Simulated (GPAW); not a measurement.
# DyAu (Pm-3m) in GPAW: convergence with convergence criteria

Aim: find how far convergence criteria must go before the results for DyAu settle, at LDA. This setting moves, with any that are tied to it; all else stays.

All numbers are computed with GPAW 26.7.0; they aren't measurements. Logs are shortened: lines on timing, memory, paths and dates and some standing lists are left out, and cuts for length are marked. The log counts tension as positive stress, the text compression.

### Step 1. The structure

Symmetry: Pm-3m, No. 221, cubic system. The conventional cell has a = 3.555 Å, b = 3.555 Å, c = 3.555 Å, α = 90.00°, β = 90.00°, γ = 90.00°. Around Au (site symmetry m-3m) lie 8 Dy at 3.08 Å. Dy (site symmetry m-3m) is surrounded by 8 Au at 3.08 Å.

### Step 2. With convergence criteria density=0.001 energy=0.01 eigenstates=0.0001

Input file run.py:

```python
from ase import Atoms
from ase.dft.bandgap import bandgap
from ase.io import write
from ase.units import GPa
from gpaw import GPAW, PW

atoms = Atoms(['Au', 'Dy'],
              cell=[[3.555, 0.0, 0.0],
                    [0.0, 3.555, 0.0],
                    [0.0, 0.0, 3.555]],
              scaled_positions=[[0.0, 0.0, 0.0],
                                [0.5, 0.5, 0.5]],
              pbc=True)
atoms.set_initial_magnetic_moments([0.0, 5.0])

calc = GPAW(mode=PW(800),
            xc='LDA',
            kpts={'size': (6, 6, 6), 'gamma': True},
            occupations={'name': 'fermi-dirac', 'width': 0.05},
            nbands=31,
            convergence={'density': 0.001, 'energy': 0.01, 'eigenstates': 0.0001},
            maxiter=100,
            txt='gpaw.txt')
atoms.calc = calc
energy = atoms.get_potential_energy()
forces = atoms.get_forces()
stress = atoms.get_stress()
calc.write('gs.gpw')
write('result.traj', atoms)
print(f'Energy: {energy:.6f} eV')
print('Forces (eV/A):')
print(forces.round(4))
print('Stress (GPa):', (stress / GPa).round(3))
print('Moments:', calc.get_magnetic_moments().round(3))
print('Fermi level:', round(calc.get_fermi_level(), 4), 'eV')
print(f'Gap: {bandgap(calc)[0]:.4f} eV, direct: {bandgap(calc, direct=True)[0]:.4f} eV')
```

Potentials or basis: the program's PAW data sets (release 1.2.1) made for this functional, pw.

Started as:

```sh
OMP_NUM_THREADS=1 python run.py
```

It took 51 s on 1 thread of Arm Neoverse V2, shared host; peak memory 0.23 GiB.

What came out:

- Free energy: -11.9872 eV
- Pressure: -2.6 GPa
- Band gap on the k mesh: none (metal or under the smearing width)
- Net moment: 4.76 μB per cell
- Site moments: Au +0.02; Dy +4.60 μB

### Step 3. With convergence criteria default

run.py: that of step 2 with these lines changed.

```diff
@@ -20,3 +20,2 @@
             nbands=31,
-            convergence={'density': 0.001, 'energy': 0.01, 'eigenstates': 0.0001},
             maxiter=100,
```

Potentials or basis: the program's PAW data sets (release 1.2.1) made for this functional, pw.

Started as:

```sh
OMP_NUM_THREADS=1 python run.py
```

Wall time 61 s (1 thread of Arm Neoverse V2, shared host); peak memory 0.23 GiB.

The run converged. Its results:

- Free energy: -11.9872 eV
- Pressure: -2.7 GPa
- Band gap on the k mesh: none (metal or under the smearing width)
- Net moment: 4.76 μB per cell
- Site moments: Au +0.02; Dy +4.60 μB

### Step 4. With convergence criteria density=1e-05 energy=1e-05

run.py: that of step 3 with these lines changed.

```diff
@@ -20,2 +20,3 @@
             nbands=31,
+            convergence={'density': 1e-05, 'energy': 1e-05},
             maxiter=100,
```

Started as:

```sh
OMP_NUM_THREADS=1 python run.py
```

It took 66 s on 1 thread of Arm Neoverse V2, shared host; peak memory 0.23 GiB.

Results (log left out):

| Property | Result |
| --- | --- |
| Free energy | -11.9872 eV |
| Pressure | -2.6 GPa |
| Band gap on the k mesh | none (metal or under the smearing width) |
| Net moment | 4.76 μB per cell |
| Site moments | Au +0.02; Dy +4.60 μB |

### Step 5. With convergence criteria density=1e-05 forces=0.0001

run.py: that of step 4 with these lines changed.

```diff
@@ -20,3 +20,3 @@
             nbands=31,
-            convergence={'density': 1e-05, 'energy': 1e-05},
+            convergence={'density': 1e-05, 'forces': 0.0001},
             maxiter=100,
```

Started as:

```sh
OMP_NUM_THREADS=1 python run.py
```

Run time: 68 s. Hardware: 1 thread of Arm Neoverse V2, shared host; peak memory 0.23 GiB.

Results (log left out):

```yaml
Free_energy: -11.9872 eV
Pressure: -2.6 GPa
Band_gap_on_the_k_mesh: none (metal or under the smearing width)
Net_moment: 4.76 μB per cell
Site_moments: Au +0.02; Dy +4.60 μB
```

### Step 6. With convergence criteria density=1e-06 energy=1e-06 eigenstates=1e-10

run.py: that of step 5 with these lines changed.

```diff
@@ -20,3 +20,3 @@
             nbands=31,
-            convergence={'density': 1e-05, 'forces': 0.0001},
+            convergence={'density': 1e-06, 'energy': 1e-06, 'eigenstates': 1e-10},
             maxiter=100,
```

Potentials or basis: the program's PAW data sets (release 1.2.1) made for this functional, pw.

Started as:

```sh
OMP_NUM_THREADS=1 python run.py
```

gpaw.txt:

```text
__  _  _
 | _ |_)|_||  |
 |__||  | ||/\| - 26.7.0

Input parameters:
  mode=PW(ecut=800.0),
  convergence={'density': 1e-06, 'energy': 1e-06, 'eigenstates': 1e-10},
  kpts=MonkhorstPack(size=(6, 6, 6), gamma=True),
  maxiter=100,
  nbands=31,
  occupations=Occupations(name='fermi-dirac', width=0.05),
  xc=XC(name='LDA')

Diagonalizing LCAO Hamiltonian
Converting LCAO to pw mode
   .--------.
  /|        |
 * |        |
 | |   Dy   |
 | .--------.
 |/        /
 Au-------*

Atoms  # Å, Bohr magnetons
|   | symbol |        x |        y |        z |    initial magnetic moments |
|---|--------|----------|----------|----------|-----------------------------|
| 0 |     Au | 0.000000 | 0.000000 | 0.000000 | ( 0.0000,  0.0000,  0.0000) |
| 1 |     Dy | 1.777500 | 1.777500 | 1.777500 | ( 0.0000,  0.0000,  5.0000) |

Unit cell  # Å
| periodic |        x |        y |        z |  lengths |    angles |
|----------|----------|----------|----------|----------|-----------|
|      yes | 3.555000 | 0.000000 | 0.000000 | 3.555000 | 90.000000 |
|      yes | 0.000000 | 3.555000 | 0.000000 | 3.555000 | 90.000000 |
|      yes | 0.000000 | 0.000000 | 3.555000 | 3.555000 | 90.000000 |

Number of symmetries: 48
Symmetry operations  # r_c * U_cc + t_c -> r_c
|    | kind |            matrix            |
|----|------|------------------------------|
|  0 |  E   |  1, 0, 0,  0, 1, 0,  0, 0, 1 |
|  1 |  σ   |  1, 0, 0,  0, 1, 0,  0, 0,-1 |
|  2 |  σ   |  1, 0, 0,  0, 0, 1,  0, 1, 0 |
|  3 |  C4  |  1, 0, 0,  0, 0, 1,  0,-1, 0 |
|  4 |  C4  |  1, 0, 0,  0, 0,-1,  0, 1, 0 |
|  5 |  σ   |  1, 0, 0,  0, 0,-1,  0,-1, 0 |
|  6 |  σ   |  1, 0, 0,  0,-1, 0,  0, 0, 1 |
|  7 |  C2  |  1, 0, 0,  0,-1, 0,  0, 0,-1 |
|  8 |  σ   |  0, 1, 0,  1, 0, 0,  0, 0, 1 |
|  9 |  C2  |  0, 1, 0,  1, 0, 0,  0, 0,-1 |
| 10 |  C3  |  0, 1, 0,  0, 0, 1,  1, 0, 0 |
| 11 |  S6  |  0, 1, 0,  0, 0, 1, -1, 0, 0 |
| 12 |  S6  |  0, 1, 0,  0, 0,-1,  1, 0, 0 |
[... 180 lines left out ...]
|iter:   8| |  -11.907246 | -3.43 | -1.82 |  +4.8182|
|iter:   9| |  -11.899832 | -3.63 | -1.86 |  +4.8007|
|iter:  10| |  -11.899300 | -5.66 | -2.62 |  +4.7940|
|iter:  11| |  -11.899279 | -5.43 | -2.42 |  +4.7797|
|iter:  12| |  -11.899375 | -5.24 | -2.74 |  +4.7642|
|iter:  13| |  -11.899368 | -7.54 | -3.59 |  +4.7627|
|iter:  14| |  -11.899348c| -7.56 | -3.76 |  +4.7582|
|iter:  15| |  -11.899349c| -9.16 | -4.24 |  +4.7576|
|iter:  16| |  -11.899354c| -9.38 | -4.32 |  +4.7574|
|iter:  17| |  -11.899357c|-10.21c| -4.91 |  +4.7574|
|iter:  18| |  -11.899357c|-10.81c| -5.61 |  +4.7574|
|iter:  19| |  -11.899357c|-10.60c| -5.99 |  +4.7574|
|iter:  20| |  -11.899357c|-10.54c| -6.10c|  +4.7574|

Converged in 20 steps
Energy contributions relative to reference atoms: (reference = -846913.054473)

Energy contributions:
  Kinetic:         -67.310303
  Coulomb:          59.300750
  Zero:              1.383927
  External:          0.000000
  Xc:               -5.185929
  Entropy:          -0.175606
  Spinorbit:         0.000000
  ----------------------------
  Free energy:     -11.987160
  Extrapolated:    -11.899357

dipole moment: (-12.506535, -12.506535, -12.506535)  # |e|*Ang

Total magnetic moment: (0.000000, 0.000000, 4.757369)

Local magnetic moments
|        x |        y |        z |
|----------|----------|----------|
| 0.000000 | 0.000000 | 0.021159 |  # Au   0
| 0.000000 | 0.000000 | 4.599994 |  # Dy   1

Fermi level: 9.704
Eigenvalues  # (at kpt = [0.000, 0.000, 0.000])
| band index |      eig [eV] | occ [0-1] |      eig [eV] | occ [0-1] |
|------------|---------------|-----------|---------------|-----------|
|          0 |       -37.253 |     1.000 |       -35.318 |     1.000 |
|        ... |               |           |               |           |
|          7 |         5.361 |     1.000 |         5.387 |     1.000 |
|          8 |         5.361 |     1.000 |         5.387 |     1.000 |
|          9 |         5.361 |     1.000 |         5.387 |     1.000 |
|         10 |         6.349 |     1.000 |         9.693 |     0.554 |
|         11 |         6.349 |     1.000 |         9.693 |     0.554 |
|         12 |         6.349 |     1.000 |         9.693 |     0.554 |
[... 8 lines left out ...]
|         21 |        15.260 |     0.000 |        15.923 |     0.000 |
|         22 |        16.000 |     0.000 |        16.295 |     0.000 |
|        ... |               |           |               |           |
|         30 |        25.580 |     0.000 |        25.805 |     0.000 |

No gap
No difference between direct/indirect transitions

Forces  # eV/Ang
|       x |        y |       z |
|---------|----------|---------|
| 0.00000 | -0.00000 | 0.00000 |  # Au   0
| 0.00000 | -0.00000 | 0.00000 |  # Dy   1

Stress tensor  # eV/Ang^3
|        x |        y |        z |
|----------|----------|----------|
| 0.016538 | 0.000000 | 0.000000 |
| 0.000000 | 0.016538 | 0.000000 |
| 0.000000 | 0.000000 | 0.016538 |

# Writing to gs.gpw (mode='')
```

It took 78 s on 1 thread of Arm Neoverse V2, shared host; peak memory 0.23 GiB.

What came out:

```
Free energy            : -11.9872 eV
Pressure               : -2.6 GPa
Band gap on the k mesh : none (metal or under the smearing width)
Net moment             : 4.76 μB per cell
Site moments           : Au +0.02; Dy +4.60 μB
```

### Step 7. The series at a glance

| convergence criteria | energy less the tightest run, at zero smearing (meV/atom) | SCF cycles | CPU time (s) | peak memory (GiB) |
| --- | --- | --- | --- | --- |
| density=0.001 energy=0.01 eigenstates=0.0001 | -0.01 | 13 | 51 | 0.23 |
| default | 0.00 | 15 | 61 | 0.23 |
| density=1e-05 energy=1e-05 | 0.00 | 18 | 66 | 0.23 |
| density=1e-05 forces=0.0001 | 0.00 | 19 | 68 | 0.23 |
| density=1e-06 energy=1e-06 eigenstates=1e-10 | 0.00 | 20 | 78 | 0.23 |

Against the tightest run, the energy stays within 1 meV/atom from density=0.001 energy=0.01 eigenstates=0.0001 on. The tightest run that finished is the yardstick and may itself not be fully converged.

Caveats: with these Cu and Au data sets, volumes or pressures lay over 1.5 % or 2 GPa off other programs in two to four cells of ten; one-centre terms of the f shell are cut off; the magnetic or orbital state may not be the lowest; without U or exact exchange the f levels are misplaced, which can shift volumes.
